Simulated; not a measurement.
# Si with one N guest: a guest moving over a lattice plane, part 4 of 4

Aim: map the energy of Si with one N guest (9 atoms in the cell) over two coordinates, and find its wells, ridges and stiffness.

DFT PBE, scalar-relativistic, plane waves, PAW.

**16. All atoms set free at the map's lowest point**

File input.yaml:

```yaml
crystal:
  lattice:
    - [4.7218258405, 2.7261474201, 1.8874557466]
    - [-4.7218258405, 2.7261474201, 1.8874557466]
    - [0.0, -5.4522948402, 1.8874557466]
  atoms:
    - { symbol: Si, position: [0.0198044603, 0.7179030939, 0.5216794332] }
    - { symbol: Si, position: [0.9801955397, 0.2820969061, 0.4783205668] }
    - { symbol: Si, position: [0.7140043589, 0.7140043589, 0.7140043589] }
    - { symbol: Si, position: [0.2820969061, 0.4783205668, 0.9801955397] }
    - { symbol: Si, position: [0.4783205668, 0.9801955397, 0.2820969061] }
    - { symbol: Si, position: [0.7179030939, 0.5216794332, 0.0198044603] }
    - { symbol: Si, position: [0.2859956411, 0.2859956411, 0.2859956411] }
    - { symbol: Si, position: [0.5216794332, 0.0198044603, 0.7179030939] }
    - { symbol: "N", position: [0.0512364272, 0.0216794332, -1.1468622063] }
basis:
  ecutwfc: 420
kpoints:
  mp_grid: { grid: [6, 6, 6] }
hamiltonian:
  xc: pbe
  pseudopotentials: { kind: paw, paw: { folder: soft_1 } }
scf:
  occupations: { method: gaussian, width: 0.15 }
output:
  forces: true
  stress: true
  eigenvalues: true
relax:
  adjacent_minimum: "off"
  f_tol: 0.03
  max_steps: 40
```

On the command line:

```sh
> dft run input.yaml --threads 4 --pin off --max-ram 8192MiB --backend cpu --events-out ev --progress --plain --runs-dir out
```

What it wrote:

```text
Warning: output.stress: scf.convergence.dr2_threshold = 1e-7 eV (the SCF's general default) is looser than the 9e-10 eV advised for a printed stress (1e-10 eV for each atom of the cell: 9). What an SCF threshold leaves in a stress goes as its square root, and in the free energy as the threshold itself, and one threshold admits the most on a small cell: of the crystals measured, under no hybrid functional and no lock of the moments, on runs that ended without the residual-converged pass, on stresses that held no estimate of that error, the worst erred by over 100 MPa in a component at 1e-7 eV an atom and by under 5 at 1e-10. Every solve of this run answers to scf.convergence.dr2_threshold, and the tensor of one is reported: a single SCF on the reported geometry and on this run's grids (its basis.xc_grid and basis.ecutrho_ratio typed), with scf.convergence.dr2_threshold at 9e-10 eV or tighter, prints it and tightens no other solve. Else set scf.convergence.dr2_threshold to 9e-10 eV or tighter. The threshold is an SCF's pass mark: one that does not reach it within its budget of iterations ends unconverged, or closes short of it on a stop that the run arms, and scf.convergence.dr2_threshold's page says what that costs each kind of run
Warning: RAYON_NUM_THREADS=4 ignored (pool sized by the plan → 4); use --threads N
Engine: dft, aarch64-unknown-linux-gnu
Pseudopotentials: kind: paw
Pseudopotential: Si, paw, valence charge 4, recommended cutoff 420 eV (normal), <dir>
Pseudopotential: N, paw, valence charge 5, recommended cutoff 420 eV (normal), <dir>
Functional definition: PBE
  parameter kappa = 0.804
  parameter beta = 0.06672455060314922
  exchange = pbe_x(kappa = kappa, mu = beta*pi^2/3)
  correlation = pbe_c(beta = beta)
Crystal: 9 atoms, lattice volume = 145.776 Å³
Basis set: ecut = 420 eV, 2875 PW (Γ), exchange–correlation on 80×80×80 points (8 copies of the dense FFT grid, shifted against one another)
Bands: 28, of which v1, the nominal top of the filled ones, is band 19 counted from 1 (18 counted from 0)
Symmetry: 1 space group operations
Space group: P1 (ITA 1), of the structure as read, at distance tolerance 5.3e-5 Å
k-points: 112 of 216 (time reversal used)
Non-local potential: Si, projectors of the file, l = 0: 2, l = 1: 2, l = 2: 1
Non-local potential: N, projectors of the file, l = 0: 2, l = 1: 2, l = 2: 1
PAW form: soft (Blöchl's): semilocal exchange-correlation on the pseudo side does not see the compensation charge
PAW one-centre angular grid: Si, 110 points (default); XC on 64 Gauss nodes
PAW one-centre angular grid: N, 110 points (default); XC on 64 Gauss nodes
Initial density: superposition of atomic densities (chi_scale 0.1, normalization cell, long waves kept (reshape's long-wave potential 0.14 eV rms))
Initial wavefunctions: pseudopotential atomic-orbital guess
Functional: x = pbe(κ = 0.804, μ = 0.2195149727645171), c = pbe(β = 0.06672455060314922)
SCF iter   1: F=—  HF=-5468.214980 eV  |F-HF|=—  |Δ(HF+E_count)|=         —  Δρ=4.76e-2  dr2=4.31e0  ethr=3.10e-3  ⟨swp⟩=7.6  Hψ=19432  notcnv=0
preconditioner: auto → Kerker (q_TF=auto, 2.171 Å⁻¹)  [metal: Δε(μ)=0.009 eV  Ē_g=8.519 eV  σ=0.150 eV  W_gap=0.03  n_scr=18 (ndim 8)  ℏωp=18.7 eV  f_vac=0.000  D(μ)=3.32/eV (n_scr^D=18)]
SCF iter   2: F=—  HF=-5467.595673 eV  |F-HF|=—  |Δ(HF+E_count)|=   6.19e-1  Δρ=2.85e-2  dr2=1.63e0  ethr=3.10e-3  ⟨swp⟩=2.0  Hψ=4415  notcnv=0  defer=235
SCF iter   3: F=—  HF=-5467.222287 eV  |F-HF|=—  |Δ(HF+E_count)|=   3.73e-1  Δρ=3.31e-3  dr2=1.81e-2  ethr=3.10e-3  ⟨swp⟩=3.2  Hψ=5437  notcnv=0  defer=235
SCF iter   4: F=—  HF=-5467.224308 eV  |F-HF|=—  |Δ(HF+E_count)|=   2.02e-3  Δρ=9.42e-4  dr2=1.94e-3  ethr=4.89e-5  ⟨swp⟩=2.1  Hψ=5587  notcnv=0  defer=330
SCF iter   5: F=—  HF=-5467.224549 eV  |F-HF|=—  |Δ(HF+E_count)|=   2.41e-4  Δρ=1.74e-4  dr2=6.53e-5  ethr=5.24e-6  ⟨swp⟩=2.3  Hψ=4933  notcnv=0  defer=330
SCF iter   6: F=-5467.224561 eV  HF=-5467.224561 eV  |F-HF|=2.56e-8  |Δ(HF+E_count)|=   1.18e-5  Δρ=3.81e-5  dr2=2.43e-6  ethr=6.08e-8  ⟨swp⟩=12.9  Hψ=19276  notcnv=0
SCF 1 converged in 6 iterations: F = -5467.224561 eV  dr2 = 2.43e-6
relax step   1: F+E_penalty+E_count = -5467.22456081 eV  Δ(F+E_penalty+E_count) = +0.000e0 eV  max|allowed force component| = 1.271e0 eV/Å  Δτ_max = 0.0000 Å  (6 SCF iters, dr2 threshold 2.25e-5 eV, accepted)
Initial density: handed on by an earlier stage of this run
Initial wavefunctions: those handed on with the density
iter 1 solved again at ethr=2.78e-4 eV; its pass at ethr=3.10e-3 eV (dr2=1.03e-1 eV) is discarded
SCF iter   1: F=—  HF=-5467.601176 eV  |F-HF|=—  |Δ(HF+E_count)|=         —  Δρ=7.44e-3  dr2=1.00e-1  ethr=2.78e-4  ⟨swp⟩=1.0  Hψ=13766  notcnv=0  defer=331
preconditioner: auto → Kerker (q_TF=auto, 2.171 Å⁻¹)  [metal: Δε(μ)=0.010 eV  Ē_g=8.592 eV  σ=0.150 eV  W_gap=0.04  n_scr=18 (ndim 8)  ℏωp=18.7 eV  f_vac=0.000  D(μ)=3.67/eV (n_scr^D=18)]
SCF iter   2: F=—  HF=-5467.584271 eV  |F-HF|=—  |Δ(HF+E_count)|=   1.69e-2  Δρ=3.81e-3  dr2=2.42e-2  ethr=2.72e-4  ⟨swp⟩=2.1  Hψ=4872  notcnv=0  defer=331
SCF iter   3: F=—  HF=-5467.580209 eV  |F-HF|=—  |Δ(HF+E_count)|=   4.06e-3  Δρ=1.87e-3  dr2=5.64e-3  ethr=6.54e-5  ⟨swp⟩=2.6  Hψ=4668  notcnv=0  defer=331
SCF iter   4: F=—  HF=-5467.579209 eV  |F-HF|=—  |Δ(HF+E_count)|=   1.00e-3  Δρ=2.91e-4  dr2=1.20e-4  ethr=1.52e-5  ⟨swp⟩=2.3  Hψ=4910  notcnv=0  defer=331
SCF iter   5: F=-5467.579208 eV  HF=-5467.579208 eV  |F-HF|=2.03e-8  |Δ(HF+E_count)|=   1.30e-6  Δρ=4.97e-5  dr2=4.50e-6  ethr=2.70e-7  ⟨swp⟩=10.5  Hψ=17702  notcnv=0
SCF 2 converged in 5 iterations: F = -5467.579208 eV  dr2 = 4.50e-6
relax step   2: F+E_penalty+E_count = -5467.57920784 eV  Δ(F+E_penalty+E_count) = -3.546e-1 eV  max|allowed force component| = 1.096e0 eV/Å  Δτ_max = 0.0909 Å  (5 SCF iters, dr2 threshold 1.00e-4 eV, accepted)
iter 1 solved again at ethr=1.12e-3 eV; its pass at ethr=3.10e-3 eV (dr2=4.15e-1 eV) is discarded
SCF iter   1: F=—  HF=-5468.101912 eV  |F-HF|=—  |Δ(HF+E_count)|=         —  Δρ=1.69e-2  dr2=4.19e-1  ethr=1.12e-3  ⟨swp⟩=1.0  Hψ=16484  notcnv=0  defer=244
preconditioner: auto → Kerker (q_TF=auto, 2.171 Å⁻¹)  [metal: Δε(μ)=0.008 eV  Ē_g=8.728 eV  σ=0.150 eV  W_gap=0.03  n_scr=18 (ndim 8)  ℏωp=18.7 eV  f_vac=0.000  D(μ)=3.55/eV (n_scr^D=18)]
SCF iter   2: F=—  HF=-5468.030388 eV  |F-HF|=—  |Δ(HF+E_count)|=   7.15e-2  Δρ=8.27e-3  dr2=8.54e-2  ethr=1.12e-3  ⟨swp⟩=2.5  Hψ=4762  notcnv=0  defer=244
SCF iter   3: F=—  HF=-5468.016737 eV  |F-HF|=—  |Δ(HF+E_count)|=   1.37e-2  Δρ=3.46e-3  dr2=1.77e-2  ethr=2.31e-4  ⟨swp⟩=2.2  Hψ=4894  notcnv=0  defer=244
SCF iter   4: F=—  HF=-5468.013765 eV  |F-HF|=—  |Δ(HF+E_count)|=   2.97e-3  Δρ=5.62e-4  dr2=4.93e-4  ethr=4.77e-5  ⟨swp⟩=2.4  Hψ=5239  notcnv=0  defer=349
SCF iter   5: F=—  HF=-5468.013758 eV  |F-HF|=—  |Δ(HF+E_count)|=   7.07e-6  Δρ=1.01e-4  dr2=1.99e-5  ethr=2.03e-7  ⟨swp⟩=10.5  Hψ=18982  notcnv=0
SCF iter   6: F=-5468.013760 eV  HF=-5468.013761 eV  |F-HF|=1.94e-7  |Δ(HF+E_count)|=   2.99e-6  Δρ=2.56e-5  dr2=1.44e-6  ethr=5.38e-8  ⟨swp⟩=6.0  Hψ=12286  notcnv=0
SCF 3 converged in 6 iterations: F = -5468.013760 eV  dr2 = 1.44e-6
relax step   3: F+E_penalty+E_count = -5468.01376048 eV  Δ(F+E_penalty+E_count) = -4.346e-1 eV  max|allowed force component| = 8.609e-1 eV/Å  Δτ_max = 0.1982 Å  (6 SCF iters, dr2 threshold 7.51e-5 eV, accepted)
[... 8 lines left out ...]
relax step   4: F+E_penalty+E_count = -5468.31958830 eV  Δ(F+E_penalty+E_count) = -3.058e-1 eV  max|allowed force component| = 5.346e-1 eV/Å  Δτ_max = 0.2000 Å  (5 SCF iters, dr2 threshold 1.00e-4 eV, accepted)
[... 8 lines left out ...]
relax step   5: F+E_penalty+E_count = -5468.48391284 eV  Δ(F+E_penalty+E_count) = -1.643e-1 eV  max|allowed force component| = 2.226e-1 eV/Å  Δτ_max = 0.2000 Å  (5 SCF iters, dr2 threshold 1.00e-4 eV, accepted)
[... 9 lines left out ...]
relax step   6: F+E_penalty+E_count = -5468.46622762 eV  Δ(F+E_penalty+E_count) = +1.769e-2 eV  max|allowed force component| = 3.171e-1 eV/Å  Δτ_max = 0.1522 Å  (6 SCF iters, dr2 threshold 8.58e-6 eV, rejected (line search))
[... 9 lines left out ...]
relax step   7: F+E_penalty+E_count = -5468.51310226 eV  Δ(F+E_penalty+E_count) = -2.919e-2 eV  max|allowed force component| = 8.486e-2 eV/Å  Δτ_max = 0.0761 Å  (7 SCF iters, accepted)
[... 7 lines left out ...]
relax step   8: F+E_penalty+E_count = -5468.51500272 eV  Δ(F+E_penalty+E_count) = -1.900e-3 eV  max|allowed force component| = 4.938e-2 eV/Å  Δτ_max = 0.0218 Å  (5 SCF iters, dr2 threshold 1.05e-6 eV, accepted)
SCF iter   1: F=—  HF=-5468.515499 eV  |F-HF|=—  |Δ(HF+E_count)|=         —  Δρ=5.23e-4  dr2=3.75e-4  ethr=8.43e-6  ⟨swp⟩=2.0  Hψ=7741  notcnv=0  defer=321
preconditioner: auto → Kerker (q_TF=auto, 2.171 Å⁻¹)  [metal: Δε(μ)=0.002 eV  Ē_g=8.681 eV  σ=0.150 eV  W_gap=0.01  n_scr=18 (ndim 8)  ℏωp=18.7 eV  f_vac=0.000  D(μ)=4.21/eV (n_scr^D=18)]
SCF iter   2: F=—  HF=-5468.515449 eV  |F-HF|=—  |Δ(HF+E_count)|=   4.99e-5  Δρ=3.05e-4  dr2=1.22e-4  ethr=1.01e-6  ⟨swp⟩=1.0  Hψ=4034  notcnv=0  defer=319
SCF iter   3: F=—  HF=-5468.515428 eV  |F-HF|=—  |Δ(HF+E_count)|=   2.10e-5  Δρ=3.37e-5  dr2=1.59e-6  ethr=3.30e-7  ⟨swp⟩=2.7  Hψ=4784  notcnv=0  defer=319
SCF iter   4: F=—  HF=-5468.515413 eV  |F-HF|=—  |Δ(HF+E_count)|=   1.56e-5  Δρ=2.05e-5  dr2=6.95e-7  ethr=4.31e-9  ⟨swp⟩=2.0  Hψ=4897  notcnv=0  defer=319
SCF iter   5: F=-5468.515413 eV  HF=-5468.515413 eV  |F-HF|=7.62e-9  |Δ(HF+E_count)|=   9.37e-8  Δρ=4.76e-6  dr2=4.30e-8  ethr=2.70e-10  ⟨swp⟩=9.4  Hψ=15330  notcnv=0
SCF 9 converged in 5 iterations: F = -5468.515413 eV  dr2 = 4.30e-8
relax step   9: F+E_penalty+E_count = -5468.51541270 eV  Δ(F+E_penalty+E_count) = -4.100e-4 eV  max|allowed force component| = 1.313e-2 eV/Å  Δτ_max = 0.0069 Å  (5 SCF iters, accepted)
SCF converged after 5 iterations
Free energy (F): -5468.515413 eV
Harris-Foulkes:  -5468.515413 eV  (|F-HF|=7.62e-9)
Internal energy: -5468.468024 eV  (E = F + TS)
E sigma→0 (E₀):  -5468.491718 eV
Entropy (-TS):   -0.047388 eV (-5.265 meV/atom)
Fermi energy:    7.753577 eV
--- Per-component energies (eV) ---
  E_band       = 79.341104
  E_kinetic    = 461.420811
  E_local      = -419.763218  (includes V_loc(G=0)·N_el)
  E_nonlocal   = 216.104715
  E_hartree    = 157.195916
  E_xc         = -513.567287
  E_vxc        = -460.659815  (∫ρ·V_xc dr)
  E_paw        = -4219.640678  (= ΣΔE_a)
  E_vpaw       = -32.153120  (= ΣTr[D̂ρ^β])
  E_aug_tail   = 0.001198  (compensation charges beyond the density's cutoff)
  E_ewald      = -1150.219481
  E_smearing   = -0.047388  (= −TS)
  E_closure    = 0.000000  (closes the sum)
  Σ components = -5468.515413   (vs F -5468.515413, Δ=0.00e0)
--- Forces (eV/Å), atoms counted from 1 ---
  atom   1  Si    -0.00015618     0.01313196     0.00729172
  atom   2  Si     0.00163115    -0.00115916     0.00224372
  atom   3  Si    -0.00388850    -0.00270781     0.00315414
  atom   4  Si     0.00490556     0.00171017    -0.00833316
  atom   5  Si     0.00017780    -0.01026963     0.00110318
  atom   6  Si    -0.00596846    -0.00126472    -0.00370860
  atom   7  Si    -0.00315807     0.00460341     0.00047557
  atom   8  Si     0.00205561    -0.00531294    -0.00419961
  atom   9  N      0.00442821     0.00130892     0.00193137
  max |Σ_I F_I| component: 4.17e-5 eV/Å
--- Stress (GPa, compression-positive) ---
        6.046369       1.248092       4.032574
        1.248093       5.862877       5.024235
        4.032574       5.024235       0.593155
  P = ⅓ Tr σ = 4.1675 GPa (41.675 kbar)
--- Band table (eV; the first three rows and the last of 112) ---
  k-point 0: bands = ["-8.7230", "-3.8371", "-1.2609", "-0.7075", "0.0532", "0.2339", "0.8003", "1.3716", "2.0520", "2.1477", "2.6774", "3.3980", "3.6916", "5.1591", "5.5889", "6.1945", "6.5133", "7.1893", "8.1158", "9.7646", "10.5554", "10.7188", "11.3449", "12.2664", "12.6314", "12.8756", "13.3176", "13.6442"]
  k-point 1: bands = ["-8.7027", "-3.7948", "-1.3297", "-1.0106", "-0.2360", "-0.0119", "0.8087", "1.6032", "2.2184", "2.4353", "3.1555", "3.8446", "4.1186", "4.8353", "5.4529", "5.7246", "6.7090", "7.4051", "7.9113", "9.8518", "10.4360", "10.6544", "11.1007", "11.7827", "12.1825", "12.5818", "13.0227", "13.3837"]
  k-point 2: bands = ["-8.6616", "-3.6234", "-2.0536", "-1.2486", "-0.4461", "-0.0243", "0.7302", "1.9962", "2.4067", "3.0602", "3.5423", "4.2258", "4.6400", "4.9441", "5.6259", "5.9616", "6.7157", "7.0963", "7.6706", "9.0023", "9.8973", "10.1185", "11.0427", "11.1643", "11.7135", "12.2137", "12.8050", "13.0045"]
  k-point 111: bands = ["-8.6061", "-2.6907", "-2.3555", "-2.1021", "-1.4030", "-0.8500", "1.0654", "1.8364", "2.5794", "3.5353", "4.5140", "4.7202", "5.1255", "5.7854", "6.3355", "6.6009", "7.0647", "8.1649", "8.2505", "9.1343", "10.1470", "10.3720", "10.5507", "10.9700", "11.1387", "11.3445", "11.6335", "11.8100"]
--- Relaxed structure (9 steps of the walk, 8 accepted, 0 SCFs on fresh bases) ---
  F+E_penalty+E_count = -5468.51541270 eV   max|allowed force component| = 1.313e-2 eV/Å
  atoms:
    - { symbol: Si, position: [0.06626842523574594, 0.7497826968011121, 0.5391248718942442] }
    - { symbol: Si, position: [1.0320801185973925, 0.30488229800345507, 0.47621843081059256] }
    - { symbol: Si, position: [0.654456618671617, 0.7058900735373849, 0.7334130182000501] }
    - { symbol: Si, position: [0.26863152554006, 0.5236943434761585, 0.9986421201071491] }
    - { symbol: Si, position: [0.541916010245503, 1.0295311468517814, 0.323746766110772] }
    - { symbol: Si, position: [0.7026217309087226, 0.5408200985561397, 0.05843799694230367] }
    - { symbol: Si, position: [0.237423389226949, 0.20645815466595643, 0.17450120442207728] }
    - { symbol: Si, position: [0.5453210093610282, 0.06312605778696595, 0.7396246050915096] }
    - { symbol: N, position: [0.0025175994129807977, -0.10250543647895483, -1.1905712198786995] }
```

Run time: 1.8 min. Hardware: 4 threads of Arm Neoverse V1, shared host; peak memory 0.68 GiB.

Relaxation path:

```csv
step,E - E(step 1) (eV/cell),largest force component (eV/Å)
1,0.0000,1.2709
2,-0.3546,1.0965
3,-0.7892,0.8609
4,-1.0950,0.5346
5,-1.2594,0.2226
6,-1.2417,0.3171
7,-1.2885,0.0849
8,-1.2904,0.0494
9,-1.2909,0.0131
```

Step 1 is the start. Step 6 was tried and not accepted.

**17. Outcome**

This closing draws on all 4 parts. Changes of volume or cell count from the first structure of part 1.

| quantity | value |
| --- | --- |
| relaxed cell (conventional) | a = 9.444 Å, b = 9.444 Å, c = 5.662 Å, α = 90.00°, β = 90.00°, γ = 120.00° |
| space group (0.01 Å) | R-3 (No. 148) |
| volume | 18.22 Å³/atom |
| lowest point | (6/12, 8/12) of the map's two axes [nearest 1 Si at 1.79 Å] |
| highest computed point (blank points may lie higher) | (11/12, 10/12) of the map's two axes, 16.0 eV above the lowest |
| largest force on an atom (eV/Å) | 1 at (6/12, 11/12) of the map's two axes to 68 at (8/12, 7/12) of the map's two axes; 2 at the lowest point |
| pressure (GPa) | 2.1 at (5/12, 9/12) of the map's two axes to 52.1 at (11/12, 10/12) of the map's two axes; 2.7 at the lowest point |
| time for all points | 23 min on 4 threads, shared host |
| step 14, run with occupations.method methfessel_paxton, occupations.width 0.2, ecutwfc left out (against step 13) | +0.1 meV/atom |

What this shows: Relaxation raised the volume by 0.5 %. The lowest computed point is at (6/12, 8/12) of the map's two axes [nearest 1 Si at 1.79 Å]. Relaxing all atoms from the lowest point lowers the energy by a further 1.3 eV. The highest computed point, (11/12, 10/12) of the map's two axes [nearest 2 Si at 1.20 Å], lies 16.0 eV above the lowest. The host is rigid and the atom is kept to this plane, so wells and barriers of the map are not those of diffusion. Spin polarisation is off in the runs that give these values; a magnetic solution could lie lower. Where forces pass 15 eV/Å atoms stand far too close, the PAW spheres overlap strongly and those numbers are rough.
